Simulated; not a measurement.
# AgRh (P-6m2): a series of runs

The runs below take AgRh through single point, equation of state, with LDA.

Everything below comes from runs of the program. Logs are shortened: lines on timing, memory, paths and dates and some standing lists are left out, and cuts for length are marked.

## Step 1: Starting point

Symmetry: P-6m2, No. 187, hexagonal system. Conventional cell: a = 2.778 Å, b = 2.778 Å, c = 4.809 Å, α = 90.00°, β = 90.00°, γ = 120.00°. Ag (site symmetry -6m2) has 6 Ag at 2.78 Å and 6 Rh at 2.89 Å as nearest neighbours. Around Rh (site symmetry -6m2) lie 6 Rh at 2.78 Å and 6 Ag at 2.89 Å.

The cell comes from a database or a generator and needn't be the stable form of this composition.

## Step 2: Single point, LDA, 15.10 Å³/atom (volume scaled by 0.94)

The input, input.yaml:

```yaml
crystal:
  lattice:
    - [2.7208868163, 0.0, 0.0]
    - [-1.3604434081, 2.3563571037, 0.0]
    - [0.0, 0.0, 4.7104397215]
  atoms:
    - { symbol: Ag, position: [0.0, 0.0, 0.5] }
    - { symbol: Rh, position: [0.6666666667, 0.3333333333, 0.0] }
hamiltonian:
  xc: lda
  pseudopotentials: { kind: paw }
kpoints:
  mp_grid: { grid: [11, 11, 6] }
scf:
  occupations: { method: fermi_dirac, width: 0.05 }
output:
  forces: true
  stress: true
  eigenvalues: true
  write_density: true
  write_potential: true
  elf: true
  volumetric_format: npy
```

Potentials or basis: built-in PAW.

Launch:

```
$ dft run input.yaml --threads 2 --pin off --max-ram 5632MiB --backend cpu --events-out ev --progress --plain --runs-dir out
```

Standard output:

```text
Warning: RAYON_NUM_THREADS=2 ignored (pool sized by the plan → 2); use --threads N
Engine: dft, x86_64-unknown-linux-gnu
Pseudopotentials: kind: paw
Pseudopotential: Ag, paw, valence charge 19, recommended cutoff 420 eV (normal), Ag.paw
Pseudopotential: Rh, paw, valence charge 17, recommended cutoff 420 eV (normal), Rh.paw
Functional definition: SPW92
  exchange = slater_x
  correlation = pw_c
Crystal: 2 atoms, lattice volume = 30.200 Å³
Basis set: ecut = 420 eV, 597 PW (Γ)
Bands: 22, of which v1, the nominal top of the filled ones, is band 18 counted from 1 (17 counted from 0)
Symmetry: 12 space group operations
Space group: P-6m2 (ITA 187), of the structure as read, at distance tolerance 3.1e-5 Å
k-points: 64 of 726 (time reversal used)
Non-local potential: Ag, projectors of the file, l = 0: 3, l = 1: 2, l = 2: 2, l = 3: 1
Non-local potential: Rh, projectors of the file, l = 0: 3, l = 1: 2, l = 2: 2, l = 3: 1
PAW form: soft (Blöchl's): semilocal exchange-correlation on the pseudo side does not see the compensation charge
PAW frozen core: Ag, regenerated for the run's functional, and the local potential with it (the file was generated under x = pbe(κ = 0.804, μ = 0.2195149727645171), c = pbe(β = 0.06672455060314922))
PAW frozen core: Rh, regenerated for the run's functional, and the local potential with it (the file was generated under x = pbe(κ = 0.804, μ = 0.2195149727645171), c = pbe(β = 0.06672455060314922))
PAW one-centre angular grid: Ag, 590 points (default); XC on 64 Gauss nodes
PAW one-centre angular grid: Rh, 590 points (default); XC on 64 Gauss nodes
Initial density: superposition of atomic densities (neutral atoms: chi_scale 0, normalization atom), corrected by the library's trained network
Initial wavefunctions: pseudopotential atomic-orbital guess
Functional: x = slater, c = lda
SCF iter   1: F=—  HF=-13736.250426 eV  |F-HF|=—  |Δ(HF+E_count)|=         —  Δρ=1.71e-2  dr2=5.04e-2  ethr=1.77e-3  ⟨swp⟩=5.0  Hψ=5441  notcnv=0
preconditioner: auto → Kerker (q_TF=auto, 2.809 Å⁻¹)  [metal: Δε(μ)=0.050 eV  Ē_g=9.521 eV  σ=0.050 eV  W_gap=0.24  n_scr=10 (ndim 8)  ℏωp=30.2 eV  f_vac=0.000  D(μ)=2.69/eV (n_scr^D=36)]
SCF iter   2: F=—  HF=-13736.239609 eV  |F-HF|=—  |Δ(HF+E_count)|=   1.08e-2  Δρ=6.88e-3  dr2=6.08e-3  ethr=1.40e-4  ⟨swp⟩=2.7  Hψ=2600  notcnv=0
SCF iter   3: F=—  HF=-13736.237601 eV  |F-HF|=—  |Δ(HF+E_count)|=   2.01e-3  Δρ=1.85e-3  dr2=7.99e-4  ethr=1.69e-5  ⟨swp⟩=2.4  Hψ=1838  notcnv=0
SCF iter   4: F=—  HF=-13736.237381 eV  |F-HF|=—  |Δ(HF+E_count)|=   2.20e-4  Δρ=4.97e-4  dr2=1.16e-4  ethr=2.22e-6  ⟨swp⟩=1.2  Hψ=1552  notcnv=0
SCF iter   5: F=—  HF=-13736.237348 eV  |F-HF|=—  |Δ(HF+E_count)|=   3.33e-5  Δρ=3.00e-4  dr2=5.74e-5  ethr=3.21e-7  ⟨swp⟩=2.0  Hψ=2021  notcnv=0
SCF iter   6: F=—  HF=-13736.237331 eV  |F-HF|=—  |Δ(HF+E_count)|=   1.64e-5  Δρ=9.28e-5  dr2=1.42e-6  ethr=1.60e-7  ⟨swp⟩=1.4  Hψ=1571  notcnv=0
SCF iter   7: F=-13736.237331 eV  HF=-13736.237331 eV  |F-HF|=2.89e-8  |Δ(HF+E_count)|=   3.21e-7  Δρ=1.57e-5  dr2=4.70e-8  ethr=2.78e-10  ⟨swp⟩=6.3  Hψ=9436  notcnv=0
SCF 1 converged in 7 iterations: F = -13736.237331 eV  dr2 = 4.70e-8
SCF converged after 7 iterations
Free energy (F): -13736.237331 eV
Harris-Foulkes:  -13736.237331 eV  (|F-HF|=2.89e-8)
Internal energy: -13736.213407 eV  (E = F + TS)
E sigma→0 (E₀):  -13736.225369 eV
Entropy (-TS):   -0.023924 eV (-11.962 meV/atom)
Fermi energy:    19.222919 eV
--- Per-component energies (eV) ---
  E_band       = -316.946045
  E_kinetic    = 1101.099264
  E_local      = -3721.082293  (includes V_loc(G=0)·N_el)
  E_nonlocal   = 447.973388
  E_hartree    = 1527.559145
  E_xc         = -404.252996
  E_vxc        = -512.707956  (∫ρ·V_xc dr)
  E_paw        = -7234.273800  (= ΣΔE_a)
  E_vpaw       = -687.341470  (= ΣTr[D̂ρ^β])
  E_aug_tail   = 0.001029  (compensation charges beyond the density's cutoff)
  E_ewald      = -5454.584434
  E_core_change = 1.347290  (= ΣΔE_core)
  E_smearing   = -0.023924  (= −TS)
  E_closure    = 0.000000  (closes the sum)
  Σ components = -13736.237331   (vs F -13736.237331, Δ=0.00e0)
--- Forces (eV/Å), atoms counted from 1 ---
  atom   1  Ag     0.00000000     0.00000000     0.00000000
  atom   2  Rh     0.00000000     0.00000000     0.00000000
  max |Σ_I F_I| component: 1.85e-17 eV/Å
--- Stress (GPa, compression-positive) ---
       -5.997569       0.000000       0.000000
        0.000000      -5.997569       0.000000
        0.000000       0.000000      -7.287579
  P = ⅓ Tr σ = -6.4276 GPa (-64.276 kbar)
--- Band table (eV; the first three rows and the last of 64) ---
  k-point 0: bands = ["-72.2696", "-58.6310", "-35.8041", "-35.6932", "-35.6932", "-26.4386", "-26.3781", "-26.3781", "11.5195", "13.0915", "14.7745", "14.7745", "15.6986", "16.0775", "16.0775", "17.2515", "17.2515", "19.2105", "19.3693", "19.3693", "24.9285", "35.8649"]
  k-point 1: bands = ["-72.2696", "-58.6310", "-35.8036", "-35.6932", "-35.6932", "-26.4398", "-26.3781", "-26.3781", "11.7218", "13.1472", "14.7632", "14.7632", "15.6127", "16.0481", "16.0481", "17.3123", "17.3123", "18.3239", "19.3611", "19.3611", "26.1943", "35.2394"]
  k-point 2: bands = ["-72.2696", "-58.6311", "-35.8027", "-35.6932", "-35.6932", "-26.4422", "-26.3781", "-26.3781", "12.2041", "13.3428", "14.7425", "14.7425", "15.2945", "15.9901", "15.9901", "16.9738", "17.4368", "17.4368", "19.3386", "19.3386", "28.7873", "34.0760"]
  k-point 63: bands = ["-72.2392", "-58.5583", "-35.8923", "-35.8440", "-35.7675", "-26.7732", "-26.6769", "-26.3630", "13.9194", "14.2355", "14.5451", "14.5810", "15.0671", "16.5520", "17.1119", "17.6247", "18.0703", "19.2792", "24.2672", "25.8085", "26.6989", "27.9478"]
```

Wall time 4.6 s (2 threads of Intel Xeon at 2.50GHz (Skylake/Cascade Lake), shared host); peak memory 0.37 GiB.

Results:

| Quantity | Value |
| --- | --- |
| Free energy | -13736.2373 eV |
| Pressure | -6.4 GPa |
| Band gap on the k mesh | none (metal or under the smearing width) |

Caveat: the PAW data sets come from PBE, with cores solved anew for the run's functional, which leaves a small shift of forces and pressure.

## Step 3: Single point, LDA, 15.42 Å³/atom (volume scaled by 0.96)

The input, input.yaml:

```yaml
crystal:
  lattice:
    - [2.7400486223, 0.0, 0.0]
    - [-1.3700243112, 2.3729517146, 0.0]
    - [0.0, 0.0, 4.7436129252]
  atoms:
    - { symbol: Ag, position: [0.0, 0.0, 0.5] }
    - { symbol: Rh, position: [0.6666666667, 0.3333333333, 0.0] }
hamiltonian:
  xc: lda
  pseudopotentials: { kind: paw }
kpoints:
  mp_grid: { grid: [11, 11, 6] }
scf:
  occupations: { method: fermi_dirac, width: 0.05 }
output:
  forces: true
  stress: true
  eigenvalues: true
```

Potentials or basis: built-in PAW.

Launch:

```
$ dft run input.yaml --threads 2 --pin off --max-ram 5632MiB --backend cpu --events-out ev --progress --plain --runs-dir out
```

It took 3.5 s on 2 threads of Intel Xeon at 2.50GHz (Skylake/Cascade Lake), shared host; peak memory 0.36 GiB.

Results (log left out):

```yaml
Free_energy: -13736.2044 eV
Pressure: -9.9 GPa
Band_gap_on_the_k_mesh: none (metal or under the smearing width)
```

Caveat: the PAW data sets come from PBE, with cores solved anew for the run's functional, which leaves a small shift of forces and pressure.

## Step 4: Single point, LDA, 15.74 Å³/atom (volume scaled by 0.98)

input.yaml: that of step 3 with these lines changed.

```diff
@@ -2,5 +2,5 @@
   lattice:
-    - [2.7400486223, 0.0, 0.0]
-    - [-1.3700243112, 2.3729517146, 0.0]
-    - [0.0, 0.0, 4.7436129252]
+    - [2.7589461066, 0.0, 0.0]
+    - [-1.3794730533, 2.389317416, 0.0]
+    - [0.0, 0.0, 4.7763285309]
   atoms:
```

Launch:

```
$ dft run input.yaml --threads 2 --pin off --max-ram 5632MiB --backend cpu --events-out ev --progress --plain --runs-dir out
```

Wall time 3.3 s (2 threads of Intel Xeon at 2.50GHz (Skylake/Cascade Lake), shared host); peak memory 0.36 GiB.

The run converged. Its results:

```yaml
Free_energy: -13736.1583 eV
Pressure: -13.0 GPa
Band_gap_on_the_k_mesh: none (metal or under the smearing width)
```

Caveat: the PAW data sets come from PBE, with cores solved anew for the run's functional, which leaves a small shift of forces and pressure.

## Step 5: Single point, LDA, 16.06 Å³/atom

input.yaml: that of step 4 with these lines changed.

```diff
@@ -2,5 +2,5 @@
   lattice:
-    - [2.7589461066, 0.0, 0.0]
-    - [-1.3794730533, 2.389317416, 0.0]
-    - [0.0, 0.0, 4.7763285309]
+    - [2.7775881998, 0.0, 0.0]
+    - [-1.3887940999, 2.4054619423, 0.0]
+    - [0.0, 0.0, 4.808602]
   atoms:
@@ -19 +19,5 @@
   eigenvalues: true
+  write_density: true
+  write_potential: true
+  elf: true
+  volumetric_format: npy
```

Launch:

```
$ dft run input.yaml --threads 2 --pin off --max-ram 5632MiB --backend cpu --events-out ev --progress --plain --runs-dir out
```

It took 5.1 s on 2 threads of Intel Xeon at 2.50GHz (Skylake/Cascade Lake), shared host; peak memory 0.37 GiB.

It converged, with:

| Item | Value |
| --- | --- |
| Free energy | -13736.1008 eV |
| Pressure | -15.6 GPa |
| Band gap on the k mesh | none (metal or under the smearing width) |

Caveat: the PAW data sets come from PBE, with cores solved anew for the run's functional, which leaves a small shift of forces and pressure.

## Step 6: Single point, LDA, 16.39 Å³/atom (volume scaled by 1.02)

The input, input.yaml:

```yaml
crystal:
  lattice:
    - [2.7959833597, 0.0, 0.0]
    - [-1.3979916799, 2.4213926181, 0.0]
    - [0.0, 0.0, 4.8404479744]
  atoms:
    - { symbol: Ag, position: [0.0, 0.0, 0.5] }
    - { symbol: Rh, position: [0.6666666667, 0.3333333333, 0.0] }
hamiltonian:
  xc: lda
  pseudopotentials: { kind: paw }
kpoints:
  mp_grid: { grid: [11, 11, 6] }
scf:
  occupations: { method: fermi_dirac, width: 0.05 }
output:
  forces: true
  stress: true
  eigenvalues: true
```

Potentials or basis: built-in PAW.

Launch:

```
$ dft run input.yaml --threads 2 --pin off --max-ram 5632MiB --backend cpu --events-out ev --progress --plain --runs-dir out
```

Run time: 3.9 s. Hardware: 2 threads of Intel Xeon at 2.50GHz (Skylake/Cascade Lake), shared host; peak memory 0.37 GiB.

It converged, with:

```
Free energy            : -13736.0336 eV
Pressure               : -17.9 GPa
Band gap on the k mesh : none (metal or under the smearing width)
```

Caveat: the PAW data sets come from PBE, with cores solved anew for the run's functional, which leaves a small shift of forces and pressure.

## Step 7: Single point, LDA, 16.71 Å³/atom (volume scaled by 1.04)

input.yaml: that of step 6 with these lines changed.

```diff
@@ -2,5 +2,5 @@
   lattice:
-    - [2.7959833597, 0.0, 0.0]
-    - [-1.3979916799, 2.4213926181, 0.0]
-    - [0.0, 0.0, 4.8404479744]
+    - [2.8141396046, 0.0, 0.0]
+    - [-1.4070698023, 2.4371163874, 0.0]
+    - [0.0, 0.0, 4.8718803355]
   atoms:
```

Launch:

```
$ dft run input.yaml --threads 2 --pin off --max-ram 5632MiB --backend cpu --events-out ev --progress --plain --runs-dir out
```

It took 4 s on 2 threads of Intel Xeon at 2.50GHz (Skylake/Cascade Lake), shared host; peak memory 0.37 GiB.

It converged, with:

```
Free energy            : -13735.9579 eV
Pressure               : -19.8 GPa
Band gap on the k mesh : none (metal or under the smearing width)
```

Caveat: the PAW data sets come from PBE, with cores solved anew for the run's functional, which leaves a small shift of forces and pressure.

## Step 8: Single point, LDA, 17.03 Å³/atom (volume scaled by 1.06)

input.yaml: that of step 7 with these lines changed.

```diff
@@ -2,5 +2,5 @@
   lattice:
-    - [2.8141396046, 0.0, 0.0]
-    - [-1.4070698023, 2.4371163874, 0.0]
-    - [0.0, 0.0, 4.8718803355]
+    - [2.8320645439, 0.0, 0.0]
+    - [-1.416032272, 2.4526398402, 0.0]
+    - [0.0, 0.0, 4.9029122571]
   atoms:
```

Launch:

```
$ dft run input.yaml --threads 2 --pin off --max-ram 5632MiB --backend cpu --events-out ev --progress --plain --runs-dir out
```

Run time: 4 s. Hardware: 2 threads of Intel Xeon at 2.50GHz (Skylake/Cascade Lake), shared host; peak memory 0.36 GiB.

It converged, with:

| Property | Result |
| --- | --- |
| Free energy | -13735.8749 eV |
| Pressure | -21.5 GPa |
| Band gap on the k mesh | none (metal or under the smearing width) |

Caveat: the PAW data sets come from PBE, with cores solved anew for the run's functional, which leaves a small shift of forces and pressure.

## Step 9: Equation of state, LDA

Potentials or basis: built-in PAW.

This step only gathers the single runs of the series.

What came out:

```
Equilibrium volume                        : 14.61 Å³/atom (rough: see the caveat)
Bulk modulus at fixed shape and positions : 213 GPa (rough)
```

Energy against volume, from the lowest point:
```
volume (Å³/atom)  energy (meV/atom)
          15.100               0.00
          15.421              16.48
          15.743              39.53
          16.064              68.25
          16.385             101.87
          16.707             139.73
          17.028             181.22
```

Caveat: the minimum lies near or beyond the end of the volumes run; the cell was scaled at fixed shape and fractional positions, which overstates the stiffness of a crystal with free parameters, most of all of layers and chains.
